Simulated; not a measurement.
# WO2(001) (P2_1/c bulk, slab 7 Å thick) with one adsorbed NH in a 2 × 1 cell: simulated STM, part 3 of 4

The task: relax WO2(001) (P2_1/c bulk, slab 7 Å thick) with one adsorbed NH in a 2 × 1 cell and compute the vacuum tail of its states by energy, as an STM tip samples it, and see how charge moves on adsorption.

DFT PBE, scalar-relativistic, plane waves, PAW.

### 4 Slab and adsorbate together, for the difference

The input, input.yaml:

```yaml
crystal:
  lattice:
    - [6.42511486, 0.0, 0.0]
    - [0.0, 4.837014, 0.0]
    - [0.0, 0.0, 28.9251363951]
  atoms:
    - { symbol: O, position: [0.247509535, 0.697736, 0.3457200638] }
    - { symbol: O, position: [0.747509535, 0.697736, 0.3457200638] }
    - { symbol: W, position: [0.49460241, 0.5, 0.3796125578], spin: 0.85 }
    - { symbol: W, position: [0.99460241, 0.5, 0.3796125578], spin: 0.75 }
    - { symbol: O, position: [0.241695285, 0.302264, 0.4135050433] }
    - { symbol: O, position: [0.741695285, 0.302264, 0.4135050433] }
    - { symbol: O, position: [0.49481074, 0.802264, 0.4287697391] }
    - { symbol: O, position: [0.99481074, 0.802264, 0.4287697391] }
    - { symbol: W, position: [0.2087938783, 0.0119259515, 0.4636082739] }
    - { symbol: W, position: [0.7690567, 0.0081200194, 0.4603881733], spin: -0.13 }
    - { symbol: O, position: [0.4881512695, 0.1995221226, 0.4916661162] }
    - { symbol: O, position: [0.9827908956, 0.2251332838, 0.4989597564] }
    - { symbol: O, position: [0.276140889, 0.7334763301, 0.5089241106] }
    - { symbol: O, position: [0.7277245091, 0.7162223034, 0.5084406205] }
    - { symbol: W, position: [0.4962137485, 0.4933878589, 0.5350208231], spin: -0.24 }
    - { symbol: W, position: [0.9174968797, 0.4828803455, 0.5489546155], spin: 0.29 }
    - { symbol: O, position: [0.2125604859, 0.3517337363, 0.5710664499] }
    - { symbol: O, position: [0.6756040636, 0.4051959642, 0.5880197193] }
    - { symbol: "N", position: [0.115623224, 0.5562143784, 0.6020803761] }
    - { symbol: H, position: [0.0825063991, 0.4417618634, 0.6313280505] }
basis:
  ecutwfc: 600.0
  fft_grid_basis: typed
kpoints:
  mp_grid: { grid: [4, 5, 1] }
hamiltonian:
  xc: pbe
  pseudopotentials: { kind: paw }
scf:
  occupations: { method: gaussian, width: 0.05 }
output:
  forces: true
  eigenvalues: true
  populations: true
  write_density: true
  volumetric_format: npy
  bader: true
efield:
  axis: 3
  dipole_correction: true
  ramp_width: 0.04
magnetization:
  spin_polarized: true
checkpoint:
  read: start.run
  write: ck
  compress: false
  write_wavefunctions: false
  write_every: 100000
```

Command:

```console
dft run input.yaml --threads 4 --pin off --max-ram 8847MiB --backend cpu --events-out ev --progress --plain --runs-dir out
```

The program printed:

```text
Warning: checkpoint.read: spin seed differs: saved 7efbf6743be9…, current 8230f547e322…; the loaded state replaces the seed-built initial guess (but the starting_ns of a DFT+U solve that opens without the state's occupation matrices), so the run may converge into the producing seed's basin, or, where the symmetry group that follows from this deck's starting moments and starting_ns does not hold the saved magnetisation, lose that magnetisation at its first build. Where atoms have moved since the state was saved, this difference can also decide whether moments are moved with them. A self-consistent run of this deck without the state starts from its starting moments and, under a DFT+U term, its starting_ns
Warning: RAYON_NUM_THREADS=4 ignored (pool sized by the plan → 4); use --threads N
Engine: dft, x86_64-unknown-linux-gnu
Pseudopotentials: kind: paw
Pseudopotential: O, paw, valence charge 6, recommended cutoff 420 eV (normal), O.paw
Pseudopotential: W, paw, valence charge 14, recommended cutoff 420 eV (normal), W.paw
Pseudopotential: N, paw, valence charge 5, recommended cutoff 420 eV (normal), N.paw
Pseudopotential: H, paw, valence charge 1, recommended cutoff 420 eV (normal), H.paw
Functional definition: PBE
  parameter kappa = 0.804
  parameter beta = 0.06672455060314922
  exchange = pbe_x(kappa = kappa, mu = beta*pi^2/3)
  correlation = pbe_c(beta = beta)
Crystal: 20 atoms, lattice volume = 898.946 Å³
Basis set: ecut = 600 eV, 29993 PW (Γ), exchange–correlation on 108×80×480 points (8 copies of the dense FFT grid, shifted against one another)
Bands: 103, of which v1, the nominal top of the filled ones, is band 81 counted from 1 (80 counted from 0)
Symmetry: 1 space group operations
k-points: 11 of 20 (time reversal used)
Non-local potential: O, projectors of the file, l = 0: 2, l = 1: 2, l = 2: 1
Non-local potential: W, projectors of the file, l = 0: 3, l = 1: 2, l = 2: 2, l = 3: 1
Non-local potential: N, projectors of the file, l = 0: 2, l = 1: 2, l = 2: 1
Non-local potential: H, projectors of the file, l = 0: 2, l = 1: 1
PAW form: soft (Blöchl's): semilocal exchange-correlation on the pseudo side does not see the compensation charge
PAW one-centre angular grid: O, 110 points (default); XC on 64 Gauss nodes
PAW one-centre angular grid: W, 590 points (default); XC on 64 Gauss nodes
PAW one-centre angular grid: N, 110 points (default); XC on 64 Gauss nodes
PAW one-centre angular grid: H, 110 points (default); XC on 64 Gauss nodes
Initial density: read from a saved state, or passed on in memory by an earlier SCF of this step, an earlier step, the calling program or the single point that the run made first
Starting moments: Σ|m| = 2.26 μB on 5 of 20 sites; this step starts from the density that it was given
Initial wavefunctions: pseudopotential atomic-orbital guess
Functional: x = pbe(κ = 0.804, μ = 0.2195149727645171), c = pbe(β = 0.06672455060314922)
iter 1 solved again at ethr=1.46e-7 eV; its pass at ethr=3.10e-3 eV (dr2=2.36e-4 eV) is discarded
SCF iter   1: F=—  HF=-69509.820441 eV  |F-HF|=—  |Δ(HF+E_count)|=         —  Δρ=9.44e-7 (↑9.44e-7 ↓9.03e-7)  dr2=2.56e-8  dr2_m=1.62e-9  M=2.828 μB ∫|m|=4.871 μB  β_m=1.20  ethr=1.46e-7  p=0.141 e·Å  D=2.85e-2 V/Å  ΔV_dip=-0.82 eV  dr2_dipole=1.16e-9  V_vac-E_F(+/−)=4.06/4.88 eV  ⟨swp⟩=4.0  Hψ=18072  notcnv=0
efield: sawtooth ramp at fractional position 0.9800 (handed on by an earlier solve), width 0.0400; the density the first Hamiltonian is built on has a dipole p = 0.141 e·Å; the dipole correction subtracts the counter field D = 2.85e-2 V/Å, which shifts the + side's vacuum level by -0.82 eV against the − side's; the planar-averaged density in the ramp window peaks in size at 1.1e-6 e/Å³
eigensolver tolerance schedule: the retry pair's looser diagonalisation over-reported the residual by 9222.60 of it (diagonalisation noise at 0.77 of the residual, at the tolerance the schedule requests for it); recorded, not acted on — ethr = c·dr2/N_el stays at c = 1.0e-1
preconditioner: auto → LDOS  [metal: Δε(μ)=0.038 eV  Ē_g=10.350 eV  σ=0.050 eV  W_gap=0.37  n_scr=136 (ndim 8)  ℏωp=13.2 eV  f_vac=0.690  D(μ)=7.22/eV (n_scr^D=24)]
spin=Collinear: LDOS preconditioning applied to the charge; magnetization (m = ρ↑ − ρ↓) channel mixes plain (no charge-response kernel on spin).
SCF iter   2: F=—  HF=-69509.820600 eV  |F-HF|=—  |Δ(HF+E_count)|=   1.59e-4  Δρ=5.42e-7 (↑5.42e-7 ↓4.66e-7)  dr2=1.14e-8  dr2_m=7.29e-10  M=2.828 μB ∫|m|=4.871 μB  β_m=0.35  ethr=1.58e-11  p=0.141 e·Å  D=2.85e-2 V/Å  ΔV_dip=-0.82 eV  dr2_dipole=1.30e-9  V_vac-E_F(+/−)=4.06/4.88 eV  ⟨swp⟩=13.1  Hψ=11926  notcnv=0
density mixer auto → msr1: a metal under ldos (density of states about μ 1.27 of a free-electron gas's, 136 screened modes)
SCF iter   3: F=-69509.820600 eV  HF=-69509.820600 eV  |F-HF|=1.76e-9  |Δ(HF+E_count)|=  2.62e-10  Δρ=3.37e-7 (↑3.37e-7 ↓3.12e-7)  dr2=4.39e-9  dr2_m=4.76e-10  M=2.828 μB ∫|m|=4.871 μB  ethr=7.06e-12  p=0.141 e·Å  D=2.85e-2 V/Å  ΔV_dip=-0.82 eV  dr2_dipole=6.98e-10  V_vac-E_F(+/−)=4.06/4.88 eV  ⟨swp⟩=1.1  Hψ=4715  notcnv=0
SCF 1 converged in 3 iterations: F = -69509.820600 eV  dr2 = 4.39e-9
SCF converged after 3 iterations
Magnetization: 2.8282 μB (82.4141 up, 79.5859 down)
Absolute magnetization: 4.8846 μB (∫|ρ↑−ρ↓|, with the PAW one-centre terms)
Spin contamination: 0.7529 ħ² per cell (⟨S²⟩ above its minimum at these occupations)
Per-site moments (μB) at R_I (Å): [(0.06392747172714532, 0.8649083827503977), (0.053496304043595976, 0.8649083827503977), (0.7718857705009935, 0.8412719556887703), (0.6813426842102862, 0.8412719556887703), (-0.009369339668926013, 0.8370036145337127), (-0.017182357929407657, 0.8140177489872586), (0.008357590859952144, 0.8412719556887703), (-0.024224707001172956, 0.8179414733434978), (-0.04603378447729822, 0.7955363794506544), (-0.11920277842844196, 0.8140177489872586), (-0.0030211805054412293, 0.7822040648695048), (-0.007664790738296269, 0.8063877142261042), (0.022317548073533925, 0.7955363794506544), (0.006647365284145202, 0.8214327139913653), (-0.2170476517242675, 0.7822040648695048), (0.26597725254395155, 0.8063877142261042), (0.007363098529565773, 0.607783159638824), (0.005758108360999071, 0.8076489984622484), (0.00045886909705127125, 0.4261868596945162), (0.0032702933038174977, 0.4261868596945162)]
Free energy (F): -69509.820600 eV
Harris-Foulkes:  -69509.820600 eV  (|F-HF|=1.76e-9)
Internal energy: -69509.811579 eV  (E = F + TS)
E sigma→0 (E₀):  -69509.816089 eV
Entropy (-TS):   -0.009021 eV (-0.451 meV/atom)
Fermi energy:    0.023750 eV
Dipole field:    D = 0.028453 V/Å  (p = 0.141351 e·Å, saw-weighted, corrected)
Work function:   Φ+ = 4.0597 eV   Φ− = 4.8827 eV
Levels:          The Fermi level and band energies are counted from a zero that moves with the ramp; work functions are not
--- Per-component energies (eV) ---
  E_band       = -3317.958748
  E_kinetic    = 4899.097380
  E_local      = -212334.298404  (includes V_loc(G=0)·N_el)
  E_nonlocal   = 630.372894
  E_hartree    = 103645.322060
  E_xc         = -2529.485995
  E_vxc        = -2614.506402  (∫ρ·V_xc dr)
  E_paw        = -53395.758206  (= ΣΔE_a)
  E_vpaw       = -1193.686504  (= ΣTr[D̂ρ^β])
  E_aug_tail   = 0.007059  (compensation charges beyond the density's cutoff)
  E_efield     = 0.002011  (sawtooth field / dipole correction)
  E_vefield    = 4.414590  (∫n·V_field dr)
  E_ewald      = 89574.929621
  E_smearing   = -0.009021  (= −TS)
  E_closure    = 0.000000  (closes the sum)
  Σ components = -69509.820600   (vs F -69509.820600, Δ=0.00e0)
--- Forces (eV/Å), atoms counted from 1 ---
  atom   1  O     -0.12964108    -2.70459973     1.70441528
  atom   2  O      0.13428061    -2.71384223     1.80306866
  atom   3  W     -0.23653733     4.33043897     0.24815543
  atom   4  W      0.08335849     3.60525919    -0.59973902
  atom   5  O      0.16391522    -0.38746662    -0.26345091
  atom   6  O     -0.12571494     0.07117983    -0.88988132
  atom   7  O      0.28336357    -0.09369739    -0.30592638
  atom   8  O     -0.16023096    -2.07966811    -1.66621347
  atom   9  W     -0.00975255    -0.02354454    -0.01569742
  atom  10  W     -0.02524528    -0.02446306    -0.03507277
  atom  11  O     -0.00257970    -0.02560368    -0.01350043
  atom  12  O      0.01874243     0.02029114     0.02439503
  atom  13  O     -0.00261594    -0.00536212    -0.00289056
  atom  14  O      0.02175179     0.01588364    -0.00029108
  atom  15  W     -0.01837507     0.03246245     0.01698247
  atom  16  W     -0.00802369     0.01298002     0.00821037
  atom  17  O      0.01624777    -0.02472586    -0.01698232
  atom  18  O      0.00964758    -0.01897744    -0.00133813
  atom  19  N     -0.01720197    -0.00388324     0.00046203
  atom  20  H      0.00461527     0.01736682     0.00531285
  max |Σ_I F_I| component: 2.81e-5 eV/Å
--- Band table (eV; the first three rows and the last of 22) ---
  k-point 0 ↑: bands = ["-76.0456", "-76.0264", "-75.8689", "-75.6871", "-75.6523", "-75.6275", "-40.4765", "-40.4191", "-40.3951", "-40.3710", "-40.3339", "-40.2969", "-40.2517", "-40.2383", "-40.1936", "-40.1749", "-40.0475", "-39.9889", "-39.9457", "-39.9024", "-39.8578", "-39.8071", "-39.7846", "-39.6192", "-22.3497", "-21.2627", "-20.8590", "-20.7531", "-20.3137", "-20.2488", "-20.0924", "-19.7226", "-19.2991", "-19.0513", "-18.1981", "-18.1126", "-15.0233", "-9.0941", "-8.7922", "-8.6516", "-8.3333", "-8.2054", "-8.0780", "-7.9281", "-7.7232", "-7.5591", "-7.4622", "-7.2812", "-7.0814", "-6.8398", "-6.7713", "-6.5500", "-6.4599", "-6.3186", "-6.2704", "-6.0376", "-5.9561", "-5.7837", "-5.7604", "-5.4028", "-5.2448", "-5.2048", "-4.9463", "-4.8198", "-4.5420", "-4.5130", "-4.2328", "-3.9671", "-3.8954", "-3.8757", "-3.8064", "-3.5859", "-3.3954", "-3.2348", "-2.4458", "-1.5456", "-1.2016", "-0.8325", "-0.7354", "-0.6502", "-0.5683", "-0.3361", "0.0094", "0.2155", "0.3654", "0.4780", "0.5255", "0.7533", "0.9043", "1.0218", "1.0563", "1.3811", "1.5393", "1.8259", "2.0121", "2.2048", "2.5451", "2.9393", "2.9735", "3.2280", "3.3773", "3.6144", "3.9491"]
  k-point 1 ↑: bands = ["-76.0456", "-76.0264", "-75.8689", "-75.6871", "-75.6523", "-75.6275", "-40.4764", "-40.4192", "-40.3951", "-40.3706", "-40.3356", "-40.2974", "-40.2516", "-40.2382", "-40.1929", "-40.1753", "-40.0473", "-39.9901", "-39.9459", "-39.9018", "-39.8579", "-39.8076", "-39.7838", "-39.6193", "-22.3444", "-21.2165", "-20.8677", "-20.7660", "-20.3365", "-20.2135", "-20.1029", "-19.7442", "-19.3004", "-19.0555", "-18.2006", "-18.1097", "-15.0264", "-9.0598", "-8.8326", "-8.6756", "-8.3135", "-8.1724", "-8.0569", "-8.0119", "-7.6774", "-7.5653", "-7.4565", "-7.2698", "-7.0744", "-6.8923", "-6.7826", "-6.7053", "-6.4528", "-6.3143", "-6.1357", "-6.0240", "-5.8743", "-5.7024", "-5.6342", "-5.4609", "-5.2449", "-5.1724", "-5.0086", "-4.7735", "-4.5913", "-4.5139", "-4.3008", "-4.0677", "-3.9210", "-3.8771", "-3.8210", "-3.5505", "-3.3969", "-3.2672", "-2.3883", "-1.5400", "-1.1679", "-0.7907", "-0.7493", "-0.6379", "-0.4898", "-0.3374", "0.0862", "0.2455", "0.3875", "0.4356", "0.5554", "0.7867", "0.9015", "0.9662", "1.0661", "1.3099", "1.5364", "1.7563", "2.0677", "2.2658", "2.5046", "2.8674", "3.0964", "3.3805", "3.5147", "3.7103", "3.9883"]
  k-point 2 ↑: bands = ["-76.0456", "-76.0264", "-75.8689", "-75.6871", "-75.6523", "-75.6275", "-40.4764", "-40.4194", "-40.3953", "-40.3698", "-40.3384", "-40.2981", "-40.2513", "-40.2382", "-40.1915", "-40.1760", "-40.0469", "-39.9920", "-39.9461", "-39.9008", "-39.8579", "-39.8083", "-39.7827", "-39.6196", "-22.3363", "-21.1300", "-20.8712", "-20.7999", "-20.3629", "-20.1699", "-20.1292", "-19.7804", "-19.2974", "-19.0621", "-18.2049", "-18.1050", "-15.0314", "-9.0041", "-8.9091", "-8.6449", "-8.3471", "-8.2174", "-8.0779", "-8.0202", "-7.7115", "-7.5504", "-7.4322", "-7.2046", "-7.0565", "-6.8230", "-6.7745", "-6.6271", "-6.4149", "-6.3385", "-6.1066", "-6.0355", "-5.9473", "-5.7249", "-5.5609", "-5.4551", "-5.2549", "-5.1219", "-5.0094", "-4.8720", "-4.6020", "-4.5533", "-4.3303", "-4.1377", "-3.8838", "-3.8548", "-3.8293", "-3.5004", "-3.4064", "-3.3144", "-2.3057", "-1.5517", "-1.1059", "-0.8309", "-0.7505", "-0.6290", "-0.4401", "-0.3153", "0.2486", "0.3136", "0.3467", "0.4713", "0.7600", "0.7853", "0.9263", "0.9888", "1.0631", "1.2836", "1.4265", "1.5519", "1.9448", "2.3925", "2.4658", "2.9767", "3.2041", "3.5832", "3.7392", "3.9089", "4.0346"]
  k-point 10 ↓: bands = ["-75.9116", "-75.8768", "-75.7334", "-75.4619", "-75.4364", "-75.4012", "-40.5861", "-40.3832", "-40.2874", "-40.2573", "-40.1178", "-40.0620", "-40.0505", "-39.9967", "-39.9245", "-39.8811", "-39.6864", "-39.6712", "-39.5687", "-39.5434", "-39.4944", "-39.4579", "-39.3862", "-39.3684", "-22.2544", "-21.0275", "-20.9059", "-20.8070", "-20.4145", "-20.2018", "-20.1261", "-19.7193", "-19.3352", "-19.0677", "-18.1339", "-18.0954", "-15.0198", "-9.1141", "-8.7356", "-8.4868", "-8.3261", "-8.1277", "-7.9604", "-7.7875", "-7.6120", "-7.4486", "-7.4103", "-7.1537", "-6.9566", "-6.7944", "-6.6041", "-6.5776", "-6.4830", "-6.3483", "-6.0989", "-5.9145", "-5.8373", "-5.7371", "-5.6571", "-5.4714", "-5.2973", "-5.1425", "-4.9610", "-4.8249", "-4.7646", "-4.6623", "-4.4203", "-4.2704", "-4.0066", "-3.6162", "-3.5787", "-3.4615", "-3.2755", "-3.0548", "-2.3714", "-1.5849", "-0.8851", "-0.3415", "-0.2834", "-0.0619", "0.4525", "0.5611", "0.6530", "0.7806", "0.8575", "0.9296", "1.0110", "1.1153", "1.1852", "1.2944", "1.3968", "1.5607", "1.6639", "1.7346", "2.1332", "2.3574", "2.6064", "2.7813", "3.4525", "3.6177", "3.9862", "4.1466", "4.2766"]
--- Löwdin populations: 20 sites ---
  site symbol       q [e]    m [muB]
     0      O      6.6824     0.0794
     1      O      6.6821     0.0664
     2      W     12.5251     1.4961
     3      W     12.5757     1.3263
     4      O      6.6858    -0.0175
     5      O      6.6672    -0.0262
     6      O      6.6741     0.0101
     7      O      6.5214    -0.0313
     8      W     12.6106    -0.0919
     9      W     12.6811    -0.2430
    10      O      6.6349    -0.0014
    11      O      6.5867    -0.0094
    12      O      6.6414     0.0264
    13      O      6.5870     0.0070
    14      W     12.5689    -0.4902
    15      W     12.7014     0.6472
    16      O      6.4344     0.0104
    17      O      6.6065     0.0057
    18      N      5.4050     0.0064
    19      H      0.6726     0.0082
  spilling = 0.005282 (of n_electrons = 162.000000)
--- Bader charges: 20 sites ---
  site symbol  charge [e]  shift [e]    m [muB]
     0      O     -1.0481     0.0004     0.1081
     1      O     -1.0488     0.0004     0.0976
     2      W      2.2018     0.0007     1.4085
     3      W      2.1616     0.0006     1.2459
     4      O     -1.1823     0.0003     0.0466
     5      O     -1.1824     0.0000     0.0361
     6      O     -1.0983     0.0006     0.0309
     7      O     -1.1131     0.0011    -0.0086
     8      W      2.2991     0.0008    -0.0905
     9      W      2.2349     0.0004    -0.2227
    10      O     -1.1288     0.0007    -0.0216
    11      O     -1.1492     0.0007     0.0007
    12      O     -1.1050     0.0014     0.0126
    13      O     -1.1491     0.0008    -0.0012
    14      W      2.2564     0.0026    -0.4449
    15      W      2.0731     0.0016     0.5986
    16      O     -0.7741     0.0076     0.0004
    17      O     -1.0305     0.0014     0.0121
    18      N     -0.5912     0.0035     0.0115
    19      H      0.3739     0.0043     0.0080
  estimated error of the sums over rays = 4.5e-4 e
```

It took 72 s on 4 threads of AMD EPYC 9R45 (Zen 5), shared host; peak memory 4.7 GiB.

From the log: work function 4.06 eV (top face), 4.88 eV (bottom face); dipole along +c 0.141 e·Å per cell.

(Part 3 of 4 ends here.)
